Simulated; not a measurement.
**La2Al3Sn (Pmm2): the equilibrium volume**

Aim: the volume at which the pressure of La2Al3Sn (Pmm2) vanishes.

Program: an electronic-structure code. Level of theory: DFT PBEsol, scalar-relativistic, plane waves, PAW. These are calculated values, not measurements.

## Step 1: Starting point

Symmetry: Pmm2, No. 25, orthorhombic system. Conventional cell: a = 4.504 Å, b = 4.510 Å, c = 7.826 Å, α = 90.00°, β = 90.00°, γ = 90.00°. Al (site symmetry mm2) is surrounded by 3 Al at 2.54 to 2.55 Å. Around Al (site symmetry mm2) lie 1 Al at 2.54 Å and 2 Sn at 2.67 Å. Around Al (site symmetry mm2) lie 2 Al at 2.55 Å and 1 Sn at 2.67 Å. La (site symmetry mm2) is surrounded by 10 Al at 3.37 to 3.45 Å and 2 Sn at 3.48 Å. La (site symmetry mm2) is surrounded by 8 Al at 3.40 to 3.54 Å and 4 Sn at 3.44 Å. Sn (site symmetry mm2) has 3 Al at 2.67 Å and 6 La at 3.44 to 3.48 Å in its first shell of neighbours.

Coordinates:

```xyz
6
Lattice="4.5037 0.0000 0.0000 0.0000 4.5097 0.0000 0.0000 0.0000 7.8263" Properties=species:S:1:pos:R:3 pbc="T T T"
Al    2.2518    0.0000    6.4944
Al    2.2518    0.0000    1.2123
Al    2.2518    2.2548    5.3016
La    0.0000    2.2548    7.8077
La    0.0000    0.0000    3.9419
Sn    2.2518    2.2548    2.6342
```

## Step 2: The first run (PBEsol, 4×4×4 mesh)

Input file input.yaml:

```yaml
crystal:
  lattice:
    - [4.50366791, 0.0, 0.0]
    - [0.0, 4.50968944, 0.0]
    - [0.0, 0.0, 7.8262959]
  atoms:
    - { symbol: Al, position: [0.5, 0.0, 0.82981206] }
    - { symbol: Al, position: [0.5, 0.0, 0.15490602] }
    - { symbol: Al, position: [0.5, 0.5, 0.67741391] }
    - { symbol: La, position: [0.0, 0.5, 0.99761892] }
    - { symbol: La, position: [0.0, 0.0, 0.50366974] }
    - { symbol: Sn, position: [0.5, 0.5, 0.33657934] }
basis:
  ecutwfc: 420
kpoints:
  mp_grid: { grid: [4, 4, 4] }
hamiltonian:
  xc: pbesol
scf:
  occupations: { method: gaussian, width: 0.1 }
output:
  forces: true
  stress: true
  eigenvalues: true
```

Started as:

```bash
> dft run input.yaml --threads 8 --pin off --max-ram 14336MiB --backend cpu --events-out ev --progress --plain --runs-dir out
```

Output:

```text
Warning: RAYON_NUM_THREADS=8 ignored (pool sized by the plan → 8); use --threads N
Engine: dft, aarch64-unknown-linux-gnu
Pseudopotentials: kind: paw
Pseudopotential: Al, paw, valence charge 3, recommended cutoff 420 eV (normal), Al.paw
Pseudopotential: La, paw, valence charge 11, recommended cutoff 420 eV (normal), La.paw
Pseudopotential: Sn, paw, valence charge 14, recommended cutoff 420 eV (normal), Sn.paw
Functional definition: PBEsol
  exchange = pbesol_x
  correlation = pbesol_c
Crystal: 6 atoms, lattice volume = 158.953 Å³
Basis set: ecut = 420 eV, 3083 PW (Γ), exchange–correlation on 64×64×108 points (8 copies of the dense FFT grid, shifted against one another)
Bands: 29, of which v1, the nominal top of the filled ones, is band 23 counted from 1 (22 counted from 0)
Symmetry: 4 space group operations
Space group: Pmm2 (ITA 25), of the structure as read, at distance tolerance 5.4e-5 Å
k-points: 27 of 64 (time reversal used)
Non-local potential: Al, projectors of the file, l = 0: 2, l = 1: 2, l = 2: 1
Non-local potential: La, projectors of the file, l = 0: 3, l = 1: 2, l = 2: 2, l = 3: 3
Non-local potential: Sn, projectors of the file, l = 0: 2, l = 1: 2, l = 2: 2, l = 3: 2
PAW form: soft (Blöchl's): semilocal exchange-correlation on the pseudo side does not see the compensation charge
PAW frozen core: Al, regenerated for the run's functional, and the local potential with it (the file was generated under x = pbe(κ = 0.804, μ = 0.2195149727645171), c = pbe(β = 0.06672455060314922))
PAW frozen core: La, regenerated for the run's functional, and the local potential with it (the file was generated under x = pbe(κ = 0.804, μ = 0.2195149727645171), c = pbe(β = 0.06672455060314922))
PAW frozen core: Sn, regenerated for the run's functional, and the local potential with it (the file was generated under x = pbe(κ = 0.804, μ = 0.2195149727645171), c = pbe(β = 0.06672455060314922))
PAW one-centre angular grid: Al, 110 points (default); XC on 64 Gauss nodes
PAW one-centre angular grid: La, 590 points (default); XC on 64 Gauss nodes
PAW one-centre angular grid: Sn, 590 points (default); XC on 64 Gauss nodes
Initial density: superposition of atomic densities (neutral atoms: chi_scale 0, normalization atom), corrected by the library's trained network
Initial wavefunctions: pseudopotential atomic-orbital guess
Functional: x = pbesol(κ = 0.804, μ = 0.12345679012345678), c = pbesol(β = 0.046)
SCF iter   1: F=—  HF=-19849.158953 eV  |F-HF|=—  |Δ(HF+E_count)|=         —  Δρ=2.21e-3  dr2=1.43e-2  ethr=1.77e-3  ⟨swp⟩=6.9  Hψ=3959  notcnv=0
preconditioner: auto → Kerker (q_TF=auto, 2.211 Å⁻¹)  [metal: Δε(μ)=0.063 eV  Ē_g=4.420 eV  σ=0.100 eV  W_gap=0.34  n_scr=36 (ndim 8)  ℏωp=12.8 eV  f_vac=0.000  D(μ)=3.22/eV (n_scr^D=16)]
SCF iter   2: F=—  HF=-19849.155693 eV  |F-HF|=—  |Δ(HF+E_count)|=   3.26e-3  Δρ=1.39e-3  dr2=5.71e-3  ethr=3.18e-5  ⟨swp⟩=2.2  Hψ=1421  notcnv=0  defer=2
SCF iter   3: F=—  HF=-19849.154514 eV  |F-HF|=—  |Δ(HF+E_count)|=   1.18e-3  Δρ=4.28e-4  dr2=3.72e-4  ethr=1.27e-5  ⟨swp⟩=2.0  Hψ=1288  notcnv=0  defer=2
SCF iter   4: F=—  HF=-19849.154379 eV  |F-HF|=—  |Δ(HF+E_count)|=   1.35e-4  Δρ=1.15e-4  dr2=5.69e-5  ethr=8.27e-7  ⟨swp⟩=2.0  Hψ=1255  notcnv=0  defer=2
SCF iter   5: F=—  HF=-19849.154434 eV  |F-HF|=—  |Δ(HF+E_count)|=   5.47e-5  Δρ=4.88e-5  dr2=4.65e-6  ethr=1.26e-7  ⟨swp⟩=2.0  Hψ=1294  notcnv=0  defer=2
SCF iter   6: F=—  HF=-19849.154433 eV  |F-HF|=—  |Δ(HF+E_count)|=   8.98e-7  Δρ=7.27e-6  dr2=1.29e-7  ethr=1.03e-8  ⟨swp⟩=2.3  Hψ=1280  notcnv=0  defer=2
SCF iter   7: F=-19849.154433 eV  HF=-19849.154433 eV  |F-HF|=4.60e-9  |Δ(HF+E_count)|=   2.09e-8  Δρ=1.90e-6  dr2=7.36e-9  ethr=2.22e-10  ⟨swp⟩=14.6  Hψ=4239  notcnv=0
SCF 1 converged in 7 iterations: F = -19849.154433 eV  dr2 = 7.36e-9
SCF converged after 7 iterations
Free energy (F): -19849.154433 eV
Harris-Foulkes:  -19849.154433 eV  (|F-HF|=4.60e-9)
Internal energy: -19849.138817 eV  (E = F + TS)
E sigma→0 (E₀):  -19849.146625 eV
Entropy (-TS):   -0.015616 eV (-2.603 meV/atom)
Fermi energy:    8.727187 eV
--- Per-component energies (eV) ---
  E_band       = -197.817810
  E_kinetic    = 635.459172
  E_local      = -2126.535087  (includes V_loc(G=0)·N_el)
  E_nonlocal   = 194.251492
  E_hartree    = 1036.712715
  E_xc         = -771.097798
  E_vxc        = -475.123390  (∫ρ·V_xc dr)
  E_paw        = -16088.727600  (= ΣΔE_a)
  E_vpaw       = -499.293360  (= ΣTr[D̂ρ^β])
  E_aug_tail   = -0.000009  (compensation charges beyond the density's cutoff)
  E_ewald      = -2729.882978
  E_core_change = 0.681276  (= ΣΔE_core)
  E_smearing   = -0.015616  (= −TS)
  E_closure    = -0.000000  (closes the sum)
  Σ components = -19849.154433   (vs F -19849.154433, Δ=0.00e0)
--- Forces (eV/Å), atoms counted from 1 ---
  atom   1  Al     0.00000000    -0.00000000     0.00037535
  atom   2  Al    -0.00000000     0.00000000    -0.01219429
  atom   3  Al    -0.00000000     0.00000000     0.01071176
  atom   4  La     0.00000000    -0.00000000     0.02040732
  atom   5  La     0.00000000     0.00000000    -0.04735328
  atom   6  Sn     0.00000000    -0.00000000     0.02806446
  max |Σ_I F_I| component: 1.13e-5 eV/Å
--- Stress (GPa, compression-positive) ---
       -3.185960      -0.000000       0.000000
       -0.000000      -2.048473       0.000000
        0.000000       0.000000      -2.655252
  P = ⅓ Tr σ = -2.6299 GPa (-26.299 kbar)
--- Band table (eV; the first three rows and the last of 27) ---
  k-point 0: bands = ["-23.8637", "-23.7667", "-12.1687", "-12.1680", "-12.0932", "-12.0872", "-12.0870", "-7.6304", "-7.5317", "-7.4697", "-7.4233", "-7.3703", "-7.3298", "-0.0072", "2.6787", "3.3730", "7.2727", "7.5617", "7.7699", "7.8518", "7.8751", "8.3272", "8.6205", "9.2982", "10.0999", "10.2547", "10.2572", "10.4772", "10.6278"]
  k-point 1: bands = ["-23.8635", "-23.7670", "-12.1687", "-12.1680", "-12.0932", "-12.0872", "-12.0869", "-7.5958", "-7.5293", "-7.4667", "-7.4258", "-7.4084", "-7.3329", "0.0948", "2.0731", "4.2094", "6.7515", "7.2872", "7.8156", "7.8860", "7.9561", "8.4070", "8.5117", "9.8569", "10.1911", "10.2471", "10.2893", "10.3044", "10.5790"]
  k-point 2: bands = ["-23.8632", "-23.7672", "-12.1688", "-12.1680", "-12.0933", "-12.0872", "-12.0869", "-7.5297", "-7.5268", "-7.4780", "-7.4635", "-7.4283", "-7.3362", "0.2228", "1.6950", "5.3362", "5.5575", "7.3022", "7.8769", "7.8962", "8.3170", "8.3402", "8.3912", "9.8267", "9.9664", "10.3571", "10.4098", "10.4418", "10.4484"]
  k-point 26: bands = ["-23.8490", "-23.7530", "-12.1729", "-12.1596", "-12.0965", "-12.0926", "-12.0741", "-7.6861", "-7.6260", "-7.5978", "-7.5387", "-7.3985", "-7.3864", "1.1170", "2.7680", "4.2185", "4.6339", "6.4470", "6.7869", "6.8884", "7.4157", "8.0045", "8.3248", "9.7704", "9.9910", "10.6057", "10.6751", "10.6821", "10.6896"]
```

Run time: 3.9 s. Hardware: 8 threads of Arm Neoverse V1, shared host; peak memory 0.56 GiB.

Result: volume 26.492 Å³/atom, pressure -2.63 GPa, a metal on this mesh.

[end of part 1 of 2]
